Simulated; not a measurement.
# GaAs: H on a As site, part 3 of 4

What does H on a As site do to the electrons of GaAs (P6_3mc host)? The defect is relaxed in a supercell and its densities are compared with the perfect crystal's.

DFT PBE, scalar-relativistic, plane waves, PAW. Earlier steps stand in the parts before.

## Step 4: The neutral defect

input.yaml

```yaml
crystal:
  lattice:
    - [5.990386, -3.458551, 6.586109]
    - [-5.990386, 3.458551, 6.586109]
    - [-5.990386, -10.375652, -6.586108]
  atoms:
    - { symbol: Ga, position: [0.159432129, 0.8304789597, 0.0005167043], spin: 0.2 }
    - { symbol: Ga, position: [0.6768560061, 0.3426936688, 4.6406e-06] }
    - { symbol: Ga, position: [0.8357496528, 1.0007936644, 0.8332657883] }
    - { symbol: Ga, position: [0.3345161885, 0.5063930807, 0.835729174] }
    - { symbol: Ga, position: [0.50309494, 0.1663155825, 0.6668417828] }
    - { symbol: Ga, position: [1.0024086531, 0.6678628766, 0.6686908976] }
    - { symbol: Ga, position: [0.1683567262, 0.3330020914, 0.5002701233] }
    - { symbol: Ga, position: [0.6680731788, 0.832786856, 0.4996954816] }
    - { symbol: Ga, position: [0.836128392, 0.4994064349, 0.3333196246] }
    - { symbol: Ga, position: [0.3335716216, 0.9991800787, 0.3314162636] }
    - { symbol: Ga, position: [0.498607701, 0.6705018339, 0.1642248918] }
    - { symbol: Ga, position: [1.0022548649, 0.1674645999, 0.166748141] }
    - { symbol: Ga, position: [0.0842255023, 0.4139577572, -8.63562e-05] }
    - { symbol: Ga, position: [0.55491593, 0.9575413495, -0.0003628619], spin: 0.2 }
    - { symbol: Ga, position: [0.7432981707, 0.5897767306, 0.8337816645] }
    - { symbol: Ga, position: [0.2833955907, 0.0878961462, 0.8571896782], spin: 0.2 }
    - { symbol: Ga, position: [0.4174829825, 0.7491510834, 0.6675702304] }
    - { symbol: Ga, position: [0.9246476468, 0.2484200816, 0.6710680624] }
    - { symbol: Ga, position: [0.0886384988, 0.9177286743, 0.5040640549] }
    - { symbol: Ga, position: [0.5844626298, 0.4136350716, 0.495843756] }
    - { symbol: Ga, position: [0.7497061511, 0.0813756676, 0.3322607868] }
    - { symbol: Ga, position: [0.2534642562, 0.5772859914, 0.3288568399] }
    - { symbol: Ga, position: [0.4257627157, 0.2307704823, 0.1428350987], spin: 0.2 }
    - { symbol: Ga, position: [0.9088761812, 0.7557033909, 0.1662582482] }
    - { symbol: H, position: [0.275132662, -0.0471596075, 0.0018061132], spin: 0.2 }
    - { symbol: As, position: [0.8592087545, 0.5274187565, -1.34425e-05] }
    - { symbol: As, position: [0.035371118, 0.1805046014, 0.8387829917] }
    - { symbol: As, position: [0.5166740809, 0.7045766615, 0.842444199] }
    - { symbol: As, position: [0.6895149512, 0.3538540661, 0.667378646] }
    - { symbol: As, position: [0.194047601, 0.8604216748, 0.6772417372] }
    - { symbol: As, position: [0.3553560817, 0.5194499693, 0.4994425923] }
    - { symbol: As, position: [0.8559115295, 0.0199605801, 0.5004401622] }
    - { symbol: As, position: [0.0219411306, 0.6862825897, 0.3325954411] }
    - { symbol: As, position: [0.5166207048, 0.1830338052, 0.3226576561] }
    - { symbol: As, position: [0.6736897901, 0.8620566782, 0.1572489934] }
    - { symbol: As, position: [0.19624039, 0.3416592231, 0.1610959558] }
    - { symbol: As, position: [0.2666919123, 0.6026995065, -3.02112e-05] }
    - { symbol: As, position: [0.772854121, 0.1100498165, -3.97442e-05] }
    - { symbol: As, position: [0.9328119793, 0.7689305601, 0.8325164472] }
    - { symbol: As, position: [0.4439362876, 0.2774929774, 0.8352514215] }
    - { symbol: As, position: [0.6051729561, 0.9363973887, 0.666628292] }
    - { symbol: As, position: [0.1060608927, 0.4372175684, 0.667431483] }
    - { symbol: As, position: [0.2733915306, 0.103797109, 0.5003025882] }
    - { symbol: As, position: [0.7730920703, 0.6036142755, 0.4998919673] }
    - { symbol: As, position: [0.9384069284, 0.2697053842, 0.3334118254] }
    - { symbol: As, position: [0.4385247079, 0.7697516279, 0.332554586] }
    - { symbol: As, position: [0.608624653, 0.4420975627, 0.1647619248] }
    - { symbol: As, position: [0.0996871375, 0.9363082552, 0.1679729937] }
magnetization:
  spin_polarized: true
basis:
  ecutwfc: 420
  fft_grid_basis: typed
kpoints:
  mp_grid: { grid: [2, 2, 2] }
hamiltonian:
  xc: pbe
  pseudopotentials: { kind: paw }
scf:
  occupations: { method: gaussian, width: 0.05 }
output:
  forces: true
  stress: false
  eigenvalues: true
  bader: true
  write_density: true
  volumetric_format: npy
  populations: true
```

Started as:

```bash
$ dft run input.yaml --threads 8 --pin off --max-ram 16384MiB --backend cpu --events-out ev --progress --plain --runs-dir out
```

Output:

```text
Warning: RAYON_NUM_THREADS=8 ignored (pool sized by the plan → 8); use --threads N
Engine: dft, aarch64-unknown-linux-gnu
Pseudopotentials: kind: paw
Pseudopotential: Ga, paw, valence charge 13, recommended cutoff 420 eV (normal), Ga.paw
Pseudopotential: H, paw, valence charge 1, recommended cutoff 420 eV (normal), H.paw
Pseudopotential: As, paw, valence charge 15, recommended cutoff 420 eV (normal), As.paw
Functional definition: PBE
  parameter kappa = 0.804
  parameter beta = 0.06672455060314922
  exchange = pbe_x(kappa = kappa, mu = beta*pi^2/3)
  correlation = pbe_c(beta = beta)
Crystal: 48 atoms, lattice volume = 1091.611 Å³
Basis set: ecut = 420 eV, 21217 PW (Γ), exchange–correlation on 128×128×192 points (8 copies of the dense FFT grid, shifted against one another)
Bands: 396, of which v1, the nominal top of the filled ones, is band 329 counted from 1 (328 counted from 0)
Symmetry: 1 space group operations
Space group: P1 (ITA 1), of the structure as read, at distance tolerance 1.0e-4 Å
Magnetic group: BNS 1.1 (UNI 1), of the structure as read, at distance tolerance 1.0e-4 Å
k-points: 8
Non-local potential: Ga, projectors of the file, l = 0: 2, l = 1: 2, l = 2: 3, l = 3: 1
Non-local potential: H, projectors of the file, l = 0: 2, l = 1: 1
Non-local potential: As, projectors of the file, l = 0: 2, l = 1: 2, l = 2: 3, l = 3: 1
PAW form: soft (Blöchl's): semilocal exchange-correlation on the pseudo side does not see the compensation charge
PAW one-centre angular grid: Ga, 590 points (default); XC on 64 Gauss nodes
PAW one-centre angular grid: H, 110 points (default); XC on 64 Gauss nodes
PAW one-centre angular grid: As, 590 points (default); XC on 64 Gauss nodes
Initial density: superposition of atomic densities (chi_scale 0.1, normalization cell)
Starting moments: Σ|m| = 1 μB on 5 of 48 sites
Initial wavefunctions: pseudopotential atomic-orbital guess
Functional: x = pbe(κ = 0.804, μ = 0.2195149727645171), c = pbe(β = 0.06672455060314922)
iter 1 solved again at ethr=2.47e-3 eV; its pass at ethr=3.10e-3 eV (dr2=1.63e1 eV) is discarded
SCF iter   1: F=—  HF=-202516.269570 eV  |F-HF|=—  |Δ(HF+E_count)|=         —  Δρ=1.95e-2 (↑1.88e-2 ↓1.95e-2)  dr2=1.62e1  dr2_m=3.34e-1  M=0.000 μB ∫|m|=0.128 μB  β_m=0.30  ethr=2.47e-3  ⟨swp⟩=1.2  Hψ=31782  notcnv=0
preconditioner: auto → Resta (q_TF=auto, 2.508 Å⁻¹)  ε∞=3.8  [insulator: Δε(μ)=0.561 eV  Ē_g=13.967 eV  σ=0.050 eV  W_gap=1.00  n_scr=300 (ndim 8)  ℏωp=23.3 eV  f_vac=0.015  D(μ)=0.00/eV (n_scr^D=0)  ε∞_Penn≈3.8]
spin=Collinear: Resta preconditioning applied to the charge; magnetization (m = ρ↑ − ρ↓) channel mixes plain (no charge-response kernel on spin).
SCF iter   2: F=—  HF=-202514.081161 eV  |F-HF|=—  |Δ(HF+E_count)|=    2.19e0  Δρ=1.45e-2 (↑1.37e-2 ↓1.45e-2)  dr2=7.89e0  dr2_m=1.67e-1  M=0.000 μB ∫|m|=0.097 μB  β_m=0.30  ethr=2.47e-3  ⟨swp⟩=2.3  Hψ=7414  notcnv=0
[... 6 lines left out ...]
spin-set hold released at iteration 7 (site moments contracting): the magnetisation degrees of freedom join the quasi-Newton model from the next iteration; the mixer history was flushed
[... 5 lines left out ...]
SCF iter  13: F=—  HF=-202512.712560 eV  |F-HF|=—  |Δ(HF+E_count)|=   1.50e-7  Δρ=1.49e-6 (↑1.49e-6 ↓1.41e-6)  dr2=4.44e-8  dr2_m=1.47e-8  M=-0.000 μB ∫|m|=0.000 μB  β_m=0.79  ethr=1.52e-11  ⟨swp⟩=9.4  Hψ=30056  notcnv=0
SCF iter  14: F=—  HF=-202512.712560 eV  |F-HF|=—  |Δ(HF+E_count)|=   6.57e-8  Δρ=5.93e-7 (↑5.50e-7 ↓5.93e-7)  dr2=6.40e-9  dr2_m=2.59e-9  M=-0.000 μB ∫|m|=0.000 μB  β_m=0.82  ethr=6.75e-12  ⟨swp⟩=3.0  Hψ=16928  notcnv=0
SCF iter  15: F=-202512.712560 eV  HF=-202512.712560 eV  |F-HF|=1.75e-10  |Δ(HF+E_count)|=   6.98e-9  Δρ=1.57e-7 (↑1.44e-7 ↓1.57e-7)  dr2=4.68e-10  dr2_m=1.65e-10  M=-0.000 μB ∫|m|=0.000 μB  ethr=1.00e-12  ⟨swp⟩=3.0  Hψ=16923  notcnv=0
SCF 1 converged in 15 iterations: F = -202512.712560 eV  dr2 = 4.68e-10
WARN: the starting moments were not kept: the SCF closed with an absolute magnetisation of 2.2e-5 μB, where they sum to 1 μB in size (5 sites). That is at most 0.1 of that sum. Measured as dr2_m measures the in/out step, that magnetisation stands 3.4e-11 eV from none, at or under the dr2_threshold of 1.0e-7 eV: it is no larger than a step whose dr2_m would equal this threshold. The system may hold no moment; this SCF shows only that its start led to no more than that. To try another start: raise the starting moments (crystal.atoms[].spin, magnetization.per_species, magnetization.initial_magnetization, or on a non-collinear deck that types none of these the spinor_matrix: blocks that start its atoms; where the total moment is fixed, keep their sum and leave initial_magnetization as it is; typed ones take the place of any that the run laid by itself, positive ones on a crystal's lanthanoids without a Hubbard term where scf.initial_density.shell_occupations: [] is typed) or, if the notice of its spin-set hold's release reads "site moments contracting" or "site moments show no strong build", lengthen the hold (scf.mixing.spin_hold: { on: { confirm: 4 } }). Each may lead to a state that holds a moment. A second SCF, from the converged charge density, with the starting moments and any scf.initial_density.shell_occupations laid on it anew, would have followed, and was not run: the deck does not ask for one (magnetization.retry_lost_moments is false, the default). To let it run, set magnetization.retry_lost_moments: true and run the deck again, where that key's refused combinations let it; where memory then withholds it, that run's warning says so.
SCF converged after 15 iterations
Magnetization: -0.0000 μB (329.0000 up, 329.0000 down)
Absolute magnetization: 0.0000 μB (∫|ρ↑−ρ↓|, with the PAW one-centre terms)
Spin contamination: 0.0000 ħ² per cell (⟨S²⟩ above its minimum at these occupations)
Per-site moments (μB) at R_I (Å): [(-6.958769537982025e-8, 0.6435688268817001), (-2.7516294007169738e-8, 0.9973381417699353), (-4.6618865621827945e-8, 1.0067144240042067), (-5.669488101847107e-8, 1.007069132523003), (-1.095045553217049e-8, 1.0087496054508551), (-4.586416740385862e-8, 1.0109080542578572), (-8.494711462285365e-9, 1.011622291234807), (-8.391808487999464e-9, 1.0116265628600982), (-1.0615523685787849e-8, 1.0086000907325885), (-4.607273156807045e-8, 1.0108055396592277), (-5.689904541151121e-8, 1.0068103126261219), (-4.617837745447361e-8, 1.0067153496325933), (5.391721259945467e-9, 1.0084936472591393), (-2.0907457936900585e-7, 1.0227256641757183), (1.8350186744577826e-8, 1.005476536232487), (-2.92669737436201e-7, 1.020016956376568), (-3.77530276082471e-8, 1.0109001239879978), (-1.5659471308926163e-8, 1.0160346271165255), (-1.7374946890879314e-8, 1.0161511945751398), (-1.699668969556842e-8, 1.0160663754451735), (-3.723710152557103e-8, 1.0110058523042196), (-1.6082330907641087e-8, 1.0159897455418134), (-2.9892176474708356e-7, 1.0203772391211905), (1.8386716755077155e-8, 1.0048505873209), (-2.951732034622292e-6, 0.6435688268817001), (-1.393994597416779e-9, 0.9973381417699353), (2.0722206097407366e-7, 1.0099172313857327), (2.3210376331443987e-7, 1.0109001239879978), (1.293032834605125e-7, 1.0145091612752422), (1.8678702966667614e-7, 1.0118823520506428), (4.599000177991531e-8, 1.0158494347600282), (4.536298505868434e-8, 1.0158412295540538), (1.287398765606934e-7, 1.014488281308435), (1.8639716399122618e-7, 1.011956964407774), (2.2799588901186767e-7, 1.0110058523042196), (2.0767419061339578e-7, 1.009950500135345), (1.5314083590573253e-7, 1.0068103126261219), (7.449920044704671e-8, 1.0084823115777948), (1.139570278097237e-7, 1.005476536232487), (7.892733989370454e-8, 1.011559128978649), (5.435696946814753e-9, 1.0087496054508551), (1.675931401909302e-8, 1.010838902455384), (1.4868714919002348e-8, 1.010719565047635), (1.4519970769238223e-8, 1.010674325532166), (5.630546687076166e-9, 1.0086000907325885), (1.709019125304385e-8, 1.0108763918943482), (7.405973132468278e-8, 1.0116740842346432), (1.1372771335057216e-7, 1.0048505873209)]
Free energy (F): -202512.712560 eV
Harris-Foulkes:  -202512.712560 eV  (|F-HF|=1.75e-10)
Internal energy: -202512.712382 eV  (E = F + TS)
E sigma→0 (E₀):  -202512.712471 eV
Entropy (-TS):   -0.000179 eV (-0.004 meV/atom)
Fermi energy:    7.931569 eV
--- Per-component energies (eV) ---
  E_band       = -7444.912597
  E_kinetic    = 5160.961208
  E_local      = -93350.977949  (includes V_loc(G=0)·N_el)
  E_nonlocal   = -5228.525570
  E_hartree    = 46867.535388
  E_xc         = -3484.923188
  E_vxc        = -3220.964279  (∫ρ·V_xc dr)
  E_paw        = -89946.573293  (= ΣΔE_a)
  E_vpaw       = -4540.473815  (= ΣTr[D̂ρ^β])
  E_aug_tail   = -0.003969  (compensation charges beyond the density's cutoff)
  E_ewald      = -62530.205008
  E_smearing   = -0.000179  (= −TS)
  E_closure    = -0.000000  (closes the sum)
  Σ components = -202512.712560   (vs F -202512.712560, Δ=0.00e0)
--- Forces (eV/Å), atoms counted from 1 ---
  atom   1  Ga     0.00171379    -0.00258699    -0.04159663
  atom   2  Ga     0.00600682    -0.00102021     0.00170377
  atom   3  Ga    -0.00482520    -0.00019455    -0.00245934
  atom   4  Ga     0.00729244    -0.00490485     0.00034987
  atom   5  Ga    -0.00519821    -0.00336847    -0.00451776
  atom   6  Ga    -0.00246971     0.00273723     0.00029741
  atom   7  Ga    -0.00010934     0.00031602     0.00057420
  atom   8  Ga    -0.00021392    -0.00056022     0.00027239
  atom   9  Ga     0.00082068     0.00503843    -0.00398152
  atom  10  Ga    -0.00359096     0.00206861    -0.00125063
  atom  11  Ga     0.00641986    -0.00330866     0.00211857
  atom  12  Ga    -0.00133042     0.00320512    -0.00463698
  atom  13  Ga    -0.00138209     0.00189878     0.00814992
  atom  14  Ga    -0.00778521     0.00586029     0.00453281
  atom  15  Ga     0.00016520    -0.00389131     0.00507595
  atom  16  Ga     0.00460911     0.00936602     0.00299005
  atom  17  Ga    -0.00010637    -0.00456854    -0.00598403
  atom  18  Ga    -0.00221056     0.00099620    -0.00025189
  atom  19  Ga     0.00152233     0.00132911    -0.00553299
  atom  20  Ga    -0.00148337    -0.00270011    -0.00430960
  atom  21  Ga     0.00516755     0.00301913    -0.00515215
  atom  22  Ga    -0.00365888     0.00156974    -0.00019113
  atom  23  Ga    -0.01602638    -0.01141045     0.00402529
  atom  24  Ga     0.00269864     0.00184096     0.00742507
  atom  25  H      0.00203929     0.00029386     0.03497003
  atom  26  As    -0.00168331     0.00057700    -0.00607982
  atom  27  As    -0.00073449     0.00039376     0.00506100
  atom  28  As     0.00847502     0.00327233     0.00360687
  atom  29  As    -0.00184341     0.00215654     0.00588655
  atom  30  As     0.00086533     0.00257354     0.00284292
  atom  31  As     0.00207485     0.00110923     0.00040388
  atom  32  As    -0.00040347    -0.00186411     0.00027394
  atom  33  As    -0.00318791     0.00042202     0.00582023
  atom  34  As     0.00000506    -0.00066948     0.00281494
  atom  35  As     0.00125308    -0.00842412     0.00325883
  atom  36  As     0.00035680     0.00018161     0.00570537
  atom  37  As    -0.00669748     0.00358663    -0.00844323
  atom  38  As     0.00458972    -0.00362739     0.00075510
  atom  39  As     0.00104364    -0.00300720    -0.00556337
  atom  40  As    -0.00161974     0.00243618    -0.00111349
  atom  41  As     0.00269595     0.00041628     0.00112442
  atom  42  As     0.00009459     0.00104350    -0.00148824
  atom  43  As     0.00178351     0.00165043     0.00005718
  atom  44  As    -0.00051293    -0.00194149    -0.00032152
  atom  45  As     0.00091638    -0.00214300     0.00104997
  atom  46  As    -0.00041040    -0.00084794    -0.00154874
  atom  47  As    -0.00008027     0.00064887    -0.00362394
  atom  48  As     0.00495465     0.00103145    -0.00310171
  max |Σ_I F_I| component: 2.16e-6 eV/Å
--- Band table (eV; the first three rows and the last of 16) ---
[... 4 lines left out ...]
--- Löwdin populations: 48 sites ---
  site symbol       q [e]    m [muB]
     0     Ga     12.9604     0.0000
     1     Ga     12.9491    -0.0000
     2     Ga     12.9404    -0.0000
     3     Ga     12.9408    -0.0000
     4     Ga     12.9434    -0.0000
     5     Ga     12.9381    -0.0000
     6     Ga     12.9388    -0.0000
     7     Ga     12.9388    -0.0000
     8     Ga     12.9435    -0.0000
     9     Ga     12.9381    -0.0000
    10     Ga     12.9409    -0.0000
    11     Ga     12.9404    -0.0000
    12     Ga     12.9486     0.0000
    13     Ga     12.9663    -0.0000
    14     Ga     12.9341     0.0000
    15     Ga     12.9387    -0.0000
    16     Ga     12.9482    -0.0000
    17     Ga     12.9320    -0.0000
    18     Ga     12.9338    -0.0000
    19     Ga     12.9337    -0.0000
    20     Ga     12.9482    -0.0000
    21     Ga     12.9318    -0.0000
    22     Ga     12.9356    -0.0000
    23     Ga     12.9342     0.0000
    24      H      1.0856    -0.0000
    25     As     15.0129    -0.0000
    26     As     15.0064     0.0000
    27     As     15.0081     0.0000
    28     As     15.0120     0.0000
    29     As     15.0096     0.0000
    30     As     15.0144     0.0000
    31     As     15.0145     0.0000
    32     As     15.0119     0.0000
    33     As     15.0098     0.0000
    34     As     15.0085     0.0000
    35     As     15.0063     0.0000
    36     As     15.0179     0.0000
    37     As     15.0193     0.0000
    38     As     15.0169     0.0000
    39     As     15.0154     0.0000
    40     As     15.0180     0.0000
    41     As     15.0182     0.0000
    42     As     15.0165     0.0000
    43     As     15.0166     0.0000
    44     As     15.0179     0.0000
    45     As     15.0182     0.0000
    46     As     15.0153     0.0000
    47     As     15.0172     0.0000
  spilling = 0.001512 (of n_electrons = 658.000000)
--- Bader charges: 48 sites ---
  site symbol  charge [e]  shift [e]    m [muB]
     0     Ga      0.7564     0.0045     0.0000
     1     Ga      0.6760     0.0008     0.0000
     2     Ga      0.6852     0.0005     0.0000
     3     Ga      0.6838     0.0004     0.0000
     4     Ga      0.6837     0.0005     0.0000
     5     Ga      0.6869     0.0003     0.0000
     6     Ga      0.6892     0.0005     0.0000
     7     Ga      0.6892     0.0005     0.0000
     8     Ga      0.6835     0.0005     0.0000
     9     Ga      0.6868     0.0004     0.0000
    10     Ga      0.6834     0.0005     0.0000
    11     Ga      0.6854     0.0005     0.0000
    12     Ga      0.6797     0.0006     0.0000
    13     Ga      0.5017     0.0002     0.0000
    14     Ga      0.6834     0.0003     0.0000
    15     Ga      0.5369     0.0001     0.0000
    16     Ga      0.6729     0.0004     0.0000
    17     Ga      0.6794     0.0000     0.0000
    18     Ga      0.6783     0.0000     0.0000
    19     Ga      0.6783     0.0000     0.0000
    20     Ga      0.6729     0.0004     0.0000
    21     Ga      0.6795     0.0000     0.0000
    22     Ga      0.5411     0.0001     0.0000
    23     Ga      0.6836     0.0003     0.0000
    24      H     -0.3919     0.0040     0.0000
    25     As     -0.6840     0.0007     0.0000
    26     As     -0.6592     0.0001     0.0000
    27     As     -0.6582     0.0001     0.0000
    28     As     -0.6647     0.0000     0.0000
    29     As     -0.6642     0.0000     0.0000
    30     As     -0.6799     0.0003     0.0000
    31     As     -0.6799     0.0003     0.0000
    32     As     -0.6646     0.0000     0.0000
    33     As     -0.6642     0.0000     0.0000
    34     As     -0.6582     0.0001     0.0000
    35     As     -0.6591     0.0001     0.0000
    36     As     -0.6953     0.0007     0.0000
    37     As     -0.6850     0.0004     0.0000
    38     As     -0.6929     0.0007     0.0000
    39     As     -0.6801     0.0003     0.0000
    40     As     -0.6885     0.0005     0.0000
    41     As     -0.6876     0.0005     0.0000
    42     As     -0.6855     0.0004     0.0000
    43     As     -0.6855     0.0004     0.0000
    44     As     -0.6884     0.0005     0.0000
    45     As     -0.6875     0.0005     0.0000
    46     As     -0.6794     0.0003     0.0000
    47     As     -0.6934     0.0008     0.0000
  estimated error of the sums over rays = 4.7e-4 e
```

Wall time 4.9 min (8 threads of Arm Neoverse V1, shared host); peak memory 12 GiB.

Density of the defect cell less that of the perfect one in a lattice plane of the grid's cell (edges 9.55 and 9.55 Å, at 0.000 of the third edge), which holds Ga and H and As.

Values in e/Å³, 12 rows by 12 columns:
```
  0.01   0.00  -0.03   0.56  -0.29  -0.26   0.69 -34.18  -0.62  -0.04   0.00   0.00
 -0.01   0.24  -1.69  -0.23  -0.03  -0.03  -0.01  -0.59  -0.12  -0.02   0.00   0.00
  0.00   0.04   0.08  -0.01  -0.02  -0.01  -0.05  -0.02  -0.02   0.01   0.00   0.00
  0.01   0.01   0.03   0.06  -0.12  -0.02   0.01   0.00   0.00   0.00   0.03   0.03
  0.02   0.01   0.06   2.10  -0.51  -0.01  -0.01   0.00   0.00  -0.01   0.86   0.54
  0.03  -0.09   0.02   0.02  -0.01  -0.01   0.01   0.01  -0.02  -0.06  -5.64   0.36
 -0.04  -0.06   0.03   0.00   0.00   0.00  -0.01   0.00   0.28   0.06  -0.08  -0.03
  0.00   0.08   0.01   0.01   0.01   0.00   0.02  -0.27  -5.05   0.30   0.00   0.00
  0.00   0.00   0.01   0.02  -0.02  -0.02  -0.03   0.01  -0.32   0.05   0.04   0.01
  0.00   0.00   0.00  -0.06  -0.01  -0.02   0.03  -0.01  -0.01   1.00   0.35   0.01
  0.00   0.00  -0.02  -0.22  -2.88  -0.85   0.02   0.12  -0.02  -3.92  -0.03   0.00
  0.00   0.00   0.01  -0.14 -19.58  -2.79   0.84   4.37  -0.06  -0.13  -0.02   0.00
```
Columns run along the first of these edges and rows up along the second, over one cell in 12 and 12 even steps from the bottom left corner. Atoms in the plane (fractional): Ga at (0.16, 0.83), Ga at (0.68, 0.34), Ga at (0.08, 0.41), Ga at (0.55, 0.96), H at (0.28, 0.95), As at (0.86, 0.53), As at (0.27, 0.60), As at (0.77, 0.11).

(Part 3 of 4 ends here.)
